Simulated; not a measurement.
# TaO2: altered inputs and their outcomes

Aim, for TaO2: alter the input in ways that users do by mistake, and trace each outcome to its cause.

Method: DFT r2SCAN, scalar-relativistic, plane waves, PAW.

1 further run of the same task is left out (set aside as unsound or not needed). Runs told in other sessions of the task aren't counted.

## (1) The starting structure

It takes space group P4_2/mnm (No. 136, tetragonal). The conventional cell has a = 5.007 Å, b = 5.007 Å, c = 2.876 Å, α = 90.00°, β = 90.00°, γ = 90.00°. Ta (site symmetry mmm) has 6 O at 2.02 to 2.09 Å in its first shell of neighbours. O (site symmetry m2m) has 3 Ta at 2.02 to 2.09 Å in its first shell of neighbours.

As a file:

```
Ta O
1.0
     5.00715    0.00000    0.00000
     0.00000    5.00715    0.00000
     0.00000    0.00000    2.87610
Ta O
2 4
Direct
  0.00000 0.00000 0.50000
  0.50000 0.50000 0.00000
  0.71472 0.28528 0.50000
  0.28528 0.71472 0.50000
  0.21472 0.21472 0.00000
  0.78528 0.78528 0.00000
```

The structure comes from the Materials Project (structure only); it is used as listed.

## (2) The base run, which the others are set against

input.yaml

```yaml
crystal:
  lattice:
    - [5.007146, 0.0, 0.0]
    - [0.0, 5.007146, 0.0]
    - [0.0, 0.0, 2.876101]
  atoms:
    - { symbol: Ta, position: [0.0, 0.0, 0.5] }
    - { symbol: Ta, position: [0.5, 0.5, 0.0] }
    - { symbol: O, position: [0.714724, 0.285276, 0.5] }
    - { symbol: O, position: [0.285276, 0.714724, 0.5] }
    - { symbol: O, position: [0.214724, 0.214724, 0.0] }
    - { symbol: O, position: [0.785276, 0.785276, 0.0] }
basis:
  ecutwfc: 500
kpoints:
  mp_grid: { grid: [8, 8, 12] }
hamiltonian:
  xc: r2scan
scf:
  occupations: { method: gaussian, width: 0.1 }
output:
  forces: true
  stress: true
  eigenvalues: true
  populations: true
  write_density: true
  write_potential: true
  elf: true
  volumetric_format: npy
```

Its results, from an earlier run: -3694.8975 eV/atom at zero smearing, pressure -6.82 GPa, largest force 0.040 eV/Å, no gap on the mesh, in 7 SCF cycles and 43 s.

Besides its fault, a trial may differ from the base in small things (no populations, a cap on cycles, a coarser mesh, a wider smearing) that keep it short.

## (3) Trial 1: the input is changed

Edit input.yaml of step 2 so:

```diff
@@ -20,2 +20,3 @@
   occupations: { method: gaussian, width: 0.1 }
+  max_iter: 2
 output:
@@ -24,6 +25 @@
   eigenvalues: true
-  populations: true
-  write_density: true
-  write_potential: true
-  elf: true
-  volumetric_format: npy
```

Command:

```bash
$ dft run input.yaml --threads 1 --pin off --max-ram 2560MiB --backend cpu --events-out ev --progress --plain --runs-dir out
```

Log:

```text
Warning: RAYON_NUM_THREADS=1 ignored (pool sized by the plan → 1); use --threads N
Engine: dft, x86_64-unknown-linux-gnu
Pseudopotentials: kind: paw
Pseudopotential: Ta, paw, valence charge 13, recommended cutoff 500 eV (meta_gga), Ta.paw
Pseudopotential: O, paw, valence charge 6, recommended cutoff 500 eV (meta_gga), O.paw
Functional definition: r2SCAN
  parameter k0 = 0.174
  parameter k1 = 0.065
  parameter a1 = 4.9479
  exchange = r2scan_x(k0 = k0, k1 = k1, a1 = a1)
  correlation = r2scan_c
Crystal: 6 atoms, lattice volume = 72.108 Å³
Basis set: ecut = 500 eV, 1815 PW (Γ), exchange–correlation on 160×160×96 points (64 copies of the dense FFT grid, shifted against one another)
Bands: 31, of which v1, the nominal top of the filled ones, is band 25 counted from 1 (24 counted from 0)
Symmetry: 16 space group operations
Space group: P42/mnm (ITA 136), of the structure as read, at distance tolerance 4.2e-5 Å
k-points: 105 of 768
Non-local potential: Ta, projectors of the file, l = 0: 3, l = 1: 2, l = 2: 2, l = 3: 1
Non-local potential: O, projectors of the file, l = 0: 2, l = 1: 2, l = 2: 1
PAW form: soft (Blöchl's): semilocal exchange-correlation on the pseudo side does not see the compensation charge
PAW frozen core: Ta, regenerated for the run's functional (the file was generated under x = pbe(κ = 0.804, μ = 0.2195149727645171), c = pbe(β = 0.06672455060314922))
PAW frozen core: O, regenerated for the run's functional (the file was generated under x = pbe(κ = 0.804, μ = 0.2195149727645171), c = pbe(β = 0.06672455060314922))
PAW one-centre angular grid: Ta, 590 points (default); XC on 160 Gauss nodes
PAW one-centre angular grid: O, 302 points (default); XC on 160 Gauss nodes
Initial density: superposition of atomic densities (neutral atoms: chi_scale 0, normalization atom), corrected by the library's trained network
Initial wavefunctions: pseudopotential atomic-orbital guess
Functional: x = r2scan, c = r2scan; τ floored in thin density (d = 2e-4 eV/Å³)
SCF iter   1: F=—  HF=-22169.292000 eV  |F-HF|=—  |Δ(HF+E_count)|=         —  Δρ=1.32e-2  dr2=1.23e-1  dr2_τ=3.48e-1  ethr=1.77e-3  ⟨swp⟩=5.4  Hψ=31493  notcnv=0
preconditioner: auto → LDOS  [metal: Δε(μ)=0.015 eV  Ē_g=12.080 eV  σ=0.100 eV  W_gap=0.08  n_scr=22 (ndim 8)  ℏωp=25.5 eV  f_vac=0.046  D(μ)=1.75/eV (n_scr^D=8)  β→1.0]
SCF iter   2: F=—  HF=-22169.400500 eV  |F-HF|=—  |Δ(HF+E_count)|=   1.09e-1  Δρ=1.01e-2  dr2=4.66e-2  dr2_τ=1.15e-2  ethr=2.45e-4  ⟨swp⟩=4.8  Hψ=22344  notcnv=0
Error: did not converge after 2 iterations: dr2 = 4.66e-2 (threshold 1.00e-7), under the density mixer `msr1`, which `scf.mixing.algorithm: auto` chose by the deck's other keys (type `scf.mixing.algorithm: msr1` to keep it); raise `scf.max_iter`, which need not help a stalled SCF, or adjust the mixing (`scf.mixing`) or, under a smearing, its width (`scf.occupations.width`, in either direction: another width is another result); this SCF holds its density and magnetisation to the symmetry operations that it keeps, and cannot end on a state that breaks one of them: if the state sought breaks one, re-run with `crystal.symmetry.detect: false`, without `crystal.symmetry.time_reversal: true`, on a non-collinear deck whose state breaks time reversal, with `crystal.symmetry.time_reversal: false` beside it (there exact exchange or a DFT+U term alone can polarise the run; a magnetic state wants starting moments), where the deck allows it (that run may end on another state, and need not converge either); this run sums exchange and correlation on more points than the dense box has (`basis.xc_grid`), where a deck that converges on the dense box may not converge: try another level (where the key is left out runs that use forces, runs that use the stress, dielectric runs by a finite field, finite-displacement phonons, runs of phonons.displacement_patterns under a GGA or a meta-GGA, phonons by method: dfpt, dielectric runs by the response, runs on support functions, runs on PAW files under a meta-GGA or a hybrid on one, runs at kind: all_electron or under a hybrid on a GGA, runs under a text's formulas of a gradient, and runs on PAW files that evaluate rPW86 or Becke's exchange or LYP's correlation can take a finer level, which can go by the root key accuracy; a number is taken as typed), or, where it is served, `1`, the dense box, on which forces and the stress change with where the atoms sit on the grid; a lower level also moves a field's Born charges, by the response (dielectric, § Limitations, in the input reference) or by a finite field; under a meta-GGA, try another mixer (`scf.mixing.algorithm: anderson` or `broyden`); mind that the stability of the state on which such a run converges can go unchecked at the default of `scf.lower_state_search`; see `basis.xc_grid`, Limitations — the other mixer that `auto` picks from is left to try (`scf.mixing.algorithm: broyden`); it can need more iterations, either can converge an SCF that the other leaves open, and the two can end on different states; the input reference at `scf.mixing.algorithm` says more, and from which start to try it
```

Run time: 10 s. Hardware: 1 thread of Oxide Virtual Turin-like (Zen 5), shared host; peak memory 0.62 GiB.

What went wrong: The run did not converge. The fault is too few SCF iterations allowed. The limit came before the density residual met its threshold. The cure is a higher limit, or the default one.

## (4) Trial 2

Edit input.yaml of step 2 so:

```diff
@@ -19,3 +19,3 @@
 scf:
-  occupations: { method: gaussian, width: 0.1 }
+  occupations: { method: fixed }
 output:
@@ -24,6 +24 @@
   eigenvalues: true
-  populations: true
-  write_density: true
-  write_potential: true
-  elf: true
-  volumetric_format: npy
```

Command:

```bash
$ dft run input.yaml --threads 1 --pin off --max-ram 2560MiB --backend cpu --events-out ev --progress --plain --runs-dir out
```

Log, shortened:

```text
Warning: RAYON_NUM_THREADS=1 ignored (pool sized by the plan → 1); use --threads N
[...]
Pseudopotentials: kind: paw
Pseudopotential: Ta, paw, valence charge 13, recommended cutoff 500 eV (meta_gga), Ta.paw
Pseudopotential: O, paw, valence charge 6, recommended cutoff 500 eV (meta_gga), O.paw
Functional definition: r2SCAN
[...]
Crystal: 6 atoms, lattice volume = 72.108 Å³
Basis set: ecut = 500 eV, 1815 PW (Γ), exchange–correlation on 160×160×96 points (64 copies of the dense FFT grid, shifted against one another)
Bands: 31, of which v1, the nominal top of the filled ones, is band 25 counted from 1 (24 counted from 0)
Symmetry: 16 space group operations
Space group: P42/mnm (ITA 136), of the structure as read, at distance tolerance 4.2e-5 Å
k-points: 105 of 768
[...]
SCF iter   1: F=—  HF=-22168.379139 eV  |F-HF|=—  |Δ(HF+E_count)|=         —  Δρ=1.66e-2  dr2=1.47e-1  dr2_τ=3.19e-1  ethr=1.77e-3  ⟨swp⟩=5.0  Hψ=12659  notcnv=0  defer=392
[...]
SCF iter   8: F=-22168.487422 eV  HF=-22168.487422 eV  |F-HF|=8.00e-10  |Δ(HF+E_count)|=   1.75e-7  Δρ=2.81e-6  dr2=4.39e-9  dr2_τ=1.97e-10  ethr=1.00e-12  ⟨swp⟩=5.9  Hψ=27147  notcnv=0
WARN: a fill by count may have filled part of one level: at k-index 62 the highest filled band, 12.963648 eV, and the lowest empty band, 12.963648 eV, stand 1.776e-15 eV apart, within the solve's uncertainty, 3.162e-4 eV. If they are one level, whatever splits it, however little, can move [...]
SCF converged after 8 iterations
Free energy (F): -22168.487422 eV
[...]
E sigma→0 (E₀):  -22168.487422 eV
Fermi energy:    14.413014 eV
[...]
--- Forces (eV/Å), atoms counted from 1 ---
  atom   1  Ta     0.00000000    -0.00000000     0.00000000
  atom   2  Ta     0.00000000     0.00000000     0.00000000
  atom   3  O     -0.74577512     0.74577512     0.00000000
  atom   4  O      0.74577512    -0.74577512     0.00000000
  atom   5  O     -0.74577512    -0.74577512     0.00000000
  atom   6  O      0.74577512     0.74577512     0.00000000
[...]
--- Stress (GPa, compression-positive) ---
       -9.632238       0.000000       0.000000
        0.000000      -9.632238       0.000000
        0.000000       0.000000       2.746763
  P = ⅓ Tr σ = -5.5059 GPa (-55.059 kbar)
--- Band table (eV; the first three rows and the last of 105) ---
[...]
```

It took 30 s on 1 thread of Oxide Virtual Turin-like (Zen 5), shared host; peak memory 0.7 GiB.

What went wrong: The run finishes without an error. The fault is fixed occupations on a metal. Bands cross the Fermi level, so no fixed count of filled bands holds at every k-point. It gives an energy at zero smearing 150 meV per atom above the sound run's, a pressure of -5.5 GPa against -6.8 and a largest force of 1.05 eV/Å against 0.04. The cure is a smearing.

## (5) Trial 3

Edit input.yaml of step 2 so:

```diff
@@ -11,3 +11,3 @@
     - { symbol: O, position: [0.214724, 0.214724, 0.0] }
-    - { symbol: O, position: [0.785276, 0.785276, 0.0] }
+    - { symbol: O, position: [0.785276, 0.785276, 0.0], spin: 2.0 }
 basis:
@@ -25,5 +25,3 @@
   populations: true
-  write_density: true
-  write_potential: true
-  elf: true
-  volumetric_format: npy
+magnetization:
+  spin_polarized: false
```

Command:

```bash
$ dft run input.yaml --threads 1 --pin off --max-ram 2560MiB --backend cpu --events-out ev --progress --plain --runs-dir out
```

Log:

```text
Error: inconsistent input (magnetization.spin_polarized): false but per-atom `spin:`, `per_species`, `initial_magnetization`, `magnetic_field`, or `spin_locking` is set
```

Wall time 0.07 s (1 thread of Oxide Virtual Turin-like (Zen 5), shared host); peak memory 0.039 GiB.

**Diagnosis.** The program refused the input before any cycle. The fault is starting moments without spin polarisation. Moments need two spin channels. 

## (6) Trial 4: an altered input

Edit input.yaml of step 2 so:

```diff
@@ -18,2 +18,3 @@
   xc: r2scan
+  functional: pbe
 scf:
@@ -24,6 +25 @@
   eigenvalues: true
-  populations: true
-  write_density: true
-  write_potential: true
-  elf: true
-  volumetric_format: npy
```

Command:

```bash
$ dft run input.yaml --threads 1 --pin off --max-ram 2560MiB --backend cpu --events-out ev --progress --plain --runs-dir out
```

Log:

```text
Error: YAML parse error: error: line 19 column 3: unknown field `functional`, expected one of xc, dispersion, noncollinear_xc, pseudopotentials, hubbard, deformation_potential_offset, integrals
  --> <input>:19:3
   |
17 | hamiltonian:
18 |   xc: r2scan
19 |   functional: pbe
   |   ^ unknown field `functional`, expected one of xc, dispersion, noncollinear_xc, pseudopotentials, hubbard, deformation_potential_offset, integrals
20 | scf:
21 |   occupations: { method: gaussian, width: 0.1 }
   |
```

Wall time 0.05 s (1 thread of Oxide Virtual Turin-like (Zen 5), shared host); peak memory 0.026 GiB.

Cause: The program refused the input before any cycle. The fault is a key that the program doesn't know. The parser takes only the keys that it knows. The cure is the key removed, its setting being given under the right name.

## (7) Trial 5: an altered input

Edit input.yaml of step 2 so:

```diff
@@ -20,2 +20,5 @@
   occupations: { method: gaussian, width: 0.1 }
+  max_iter: 2
+  convergence: { accept_max_iter: true }
+  initial_density: { chi_scale: 0, normalization: atom }
 output:
@@ -24,6 +27 @@
   eigenvalues: true
-  populations: true
-  write_density: true
-  write_potential: true
-  elf: true
-  volumetric_format: npy
```

Command:

```bash
$ dft run input.yaml --threads 1 --pin off --max-ram 2560MiB --backend cpu --events-out ev --progress --plain --runs-dir out
```

Log:

```text
Warning: output.stress: scf.convergence.accept_max_iter lets an SCF close with its threshold on dr2 unmet. What such a close leaves in the stress no threshold then bounds, and a free energy that looks settled does not show it. To mend it, remove scf.convergence.accept_max_iter
settings of this run that can trade accuracy for cost: scf.convergence.accept_max_iter: true. Do not mix this run's numbers with those of runs without the same settings; the input reference describes each key
Warning: RAYON_NUM_THREADS=1 ignored (pool sized by the plan → 1); use --threads N
Engine: dft, x86_64-unknown-linux-gnu
Pseudopotentials: kind: paw
Pseudopotential: Ta, paw, valence charge 13, recommended cutoff 500 eV (meta_gga), Ta.paw
Pseudopotential: O, paw, valence charge 6, recommended cutoff 500 eV (meta_gga), O.paw
Functional definition: r2SCAN
  parameter k0 = 0.174
  parameter k1 = 0.065
  parameter a1 = 4.9479
  exchange = r2scan_x(k0 = k0, k1 = k1, a1 = a1)
  correlation = r2scan_c
Crystal: 6 atoms, lattice volume = 72.108 Å³
Basis set: ecut = 500 eV, 1815 PW (Γ), exchange–correlation on 160×160×96 points (64 copies of the dense FFT grid, shifted against one another)
Bands: 31, of which v1, the nominal top of the filled ones, is band 25 counted from 1 (24 counted from 0)
Symmetry: 16 space group operations
Space group: P42/mnm (ITA 136), of the structure as read, at distance tolerance 4.2e-5 Å
k-points: 105 of 768
Non-local potential: Ta, projectors of the file, l = 0: 3, l = 1: 2, l = 2: 2, l = 3: 1
Non-local potential: O, projectors of the file, l = 0: 2, l = 1: 2, l = 2: 1
PAW form: soft (Blöchl's): semilocal exchange-correlation on the pseudo side does not see the compensation charge
PAW frozen core: Ta, regenerated for the run's functional (the file was generated under x = pbe(κ = 0.804, μ = 0.2195149727645171), c = pbe(β = 0.06672455060314922))
PAW frozen core: O, regenerated for the run's functional (the file was generated under x = pbe(κ = 0.804, μ = 0.2195149727645171), c = pbe(β = 0.06672455060314922))
PAW one-centre angular grid: Ta, 590 points (default); XC on 160 Gauss nodes
PAW one-centre angular grid: O, 302 points (default); XC on 160 Gauss nodes
Initial density: superposition of atomic densities (neutral atoms: chi_scale 0, normalization atom)
Initial wavefunctions: pseudopotential atomic-orbital guess
Functional: x = r2scan, c = r2scan; τ floored in thin density (d = 2e-4 eV/Å³)
SCF iter   1: F=—  HF=-22175.253082 eV  |F-HF|=—  |Δ(HF+E_count)|=         —  Δρ=1.79e-1  dr2=2.39e1  dr2_τ=2.14e0  ethr=3.10e-3  ⟨swp⟩=4.9  Hψ=30429  notcnv=0
preconditioner: auto → Kerker (q_TF=auto, 2.567 Å⁻¹)  [metal: Δε(μ)=0.025 eV  Ē_g=14.183 eV  σ=0.100 eV  W_gap=0.14  n_scr=22 (ndim 8)  ℏωp=25.5 eV  f_vac=0.000  D(μ)=1.75/eV (n_scr^D=8)]
SCF iter   2: F=-22169.012411 eV  HF=-22169.112645 eV  |F-HF|=1.00e-1  |Δ(HF+E_count)|=    6.14e0  Δρ=5.54e-2  dr2=1.52e0  dr2_τ=6.92e-1  ethr=3.10e-3  ⟨swp⟩=5.7  Hψ=27736  notcnv=0
stopped at the declared iteration budget: scf.max_iter = 2 spent with dr2 = 1.5e0 eV against the standard gate 1.0e-7 eV (scf.convergence.accept_max_iter; the run is reported unconverged — every observable carries the unconverged density's error)
SCF 1 stopped at its iteration budget after 2 iterations (unconverged): F = -22169.012411 eV  dr2 = 1.52e0
SCF stopped at the declared iteration budget after 2 iterations (unconverged)
the last check of whether an eigenvalue changes by more than its tolerance under the output density was not made (not_closed_by_the_thresholds)
Free energy (F): -22169.012411 eV
Harris-Foulkes:  -22169.112645 eV  (|F-HF|=1.00e-1)
Internal energy: -22169.003593 eV  (E = F + TS)
E sigma→0 (E₀):  -22169.008002 eV
Entropy (-TS):   -0.008817 eV (-1.470 meV/atom)
Fermi energy:    13.309369 eV
--- Per-component energies (eV) ---
  E_band       = -406.341088
  E_kinetic    = 1436.208545
  E_local      = -2883.576862  (includes V_loc(G=0)·N_el)
  E_nonlocal   = 219.504580
  E_hartree    = 1017.381993
  E_xc         = -700.657133
  E_vxc        = -863.502816  (∫ρ·V_xc dr)
  E_paw        = -17486.836294  (= ΣΔE_a)
  E_vpaw       = -388.909477  (= ΣTr[D̂ρ^β])
  E_aug_tail   = 0.004439  (compensation charges beyond the density's cutoff)
  E_vtau       = 49.005273  (kinetic-family band-sum trace: ∫τ·v_τ [+ j·A + Jᵃ·Aᵃ] dr)
  E_ewald      = -3769.392539
  E_core_change = -1.640324  (= ΣΔE_core)
  E_smearing   = -0.008817  (= −TS)
  E_closure    = 0.000000  (closes the sum)
  Σ components = -22169.012411   (vs F -22169.012411, Δ=0.00e0)
--- Forces (eV/Å), atoms counted from 1 ---
  atom   1  Ta    -0.00000000     0.00000000     0.00000000
  atom   2  Ta    -0.00000000    -0.00000000     0.00000000
  atom   3  O      0.01413478    -0.01413478     0.00000000
  atom   4  O     -0.01413478     0.01413478     0.00000000
  atom   5  O      0.01413478     0.01413478     0.00000000
  atom   6  O     -0.01413478    -0.01413478     0.00000000
  max |Σ_I F_I| component: 0.00e0 eV/Å
--- Stress (GPa, compression-positive) ---
       -0.099853       0.000000       0.000000
        0.000000      -0.099853       0.000000
        0.000000       0.000000      -0.857930
  P = ⅓ Tr σ = -0.3525 GPa (-3.525 kbar)
--- Band table (eV; the first three rows and the last of 105) ---
  k-point 0: bands = ["-58.0264", "-58.0208", "-24.2481", "-24.2481", "-24.0037", "-24.0037", "-23.6433", "-23.6136", "-9.5635", "-8.7017", "-7.7432", "-7.7432", "3.2132", "3.8001", "4.5017", "6.5729", "6.5729", "6.8864", "6.8864", "8.0850", "8.5406", "8.5406", "8.7951", "9.3625", "11.4071", "11.8238", "13.9075", "15.2605", "15.2605", "16.1047", "17.4117"]
  k-point 1: bands = ["-58.0226", "-58.0172", "-24.2380", "-24.2380", "-23.9945", "-23.9945", "-23.7105", "-23.6825", "-9.4820", "-8.6471", "-7.7788", "-7.7788", "3.3705", "3.9145", "4.5903", "6.1610", "6.1610", "7.2564", "7.2564", "7.7673", "8.4565", "8.4565", "8.4634", "9.3321", "11.6947", "12.0815", "13.8933", "15.0715", "15.0715", "16.4336", "17.4078"]
  k-point 2: bands = ["-58.0122", "-58.0074", "-24.2106", "-24.2106", "-23.9686", "-23.9686", "-23.8902", "-23.8670", "-9.2577", "-8.5020", "-7.8775", "-7.8775", "3.7989", "4.2162", "4.8522", "5.7010", "5.7010", "7.0360", "7.6008", "7.6008", "7.6941", "8.1933", "8.1933", "9.2179", "12.4357", "12.7972", "13.8765", "14.7389", "14.7389", "17.1284", "17.2581"]
  k-point 104: bands = ["-57.9682", "-57.9682", "-24.5737", "-24.5737", "-24.1068", "-24.1068", "-23.8516", "-23.8516", "-8.3475", "-8.3475", "-8.0681", "-8.0681", "4.7726", "4.7726", "4.9904", "4.9904", "5.7915", "5.7915", "5.9952", "5.9952", "7.9740", "7.9740", "8.6590", "8.6590", "13.9379", "13.9379", "14.5223", "14.5223", "17.5387", "17.5387", "19.4123"]
settings of this run that can trade accuracy for cost: scf.convergence.accept_max_iter: true. Do not mix this run's numbers with those of runs without the same settings; the input reference describes each key
```

It took 28 s on 1 thread of Oxide Virtual Turin-like (Zen 5), shared host; peak memory 0.67 GiB.

Cause: The run did not converge. The fault is an unconverged density accepted at the iteration limit. The numbers come from a density that isn't self-consistent. Remedy: a higher limit and no acceptance.

## (8) What came out

```
quantity                                                                  value
 trial 1                          too few SCF iterations allowed: not converged
 trial 2                  fixed occupations on a metal: converged, wrong result
 trial 3                    starting moments without spin polarisation: refused
 trial 4                           a key that the program doesn't know: refused
 trial 5  an unconverged density accepted at the iteration limit: not converged
```

What this shows: Of the 5 altered inputs in this session: 2 refused, 2 not converged or ended by an error and 1 finished with a wrong result. Those that finish are the dangerous kind: their numbers look like results, and only the log's warnings or a comparison with a sound run give them away. Spin-orbit coupling is left out for Ta.
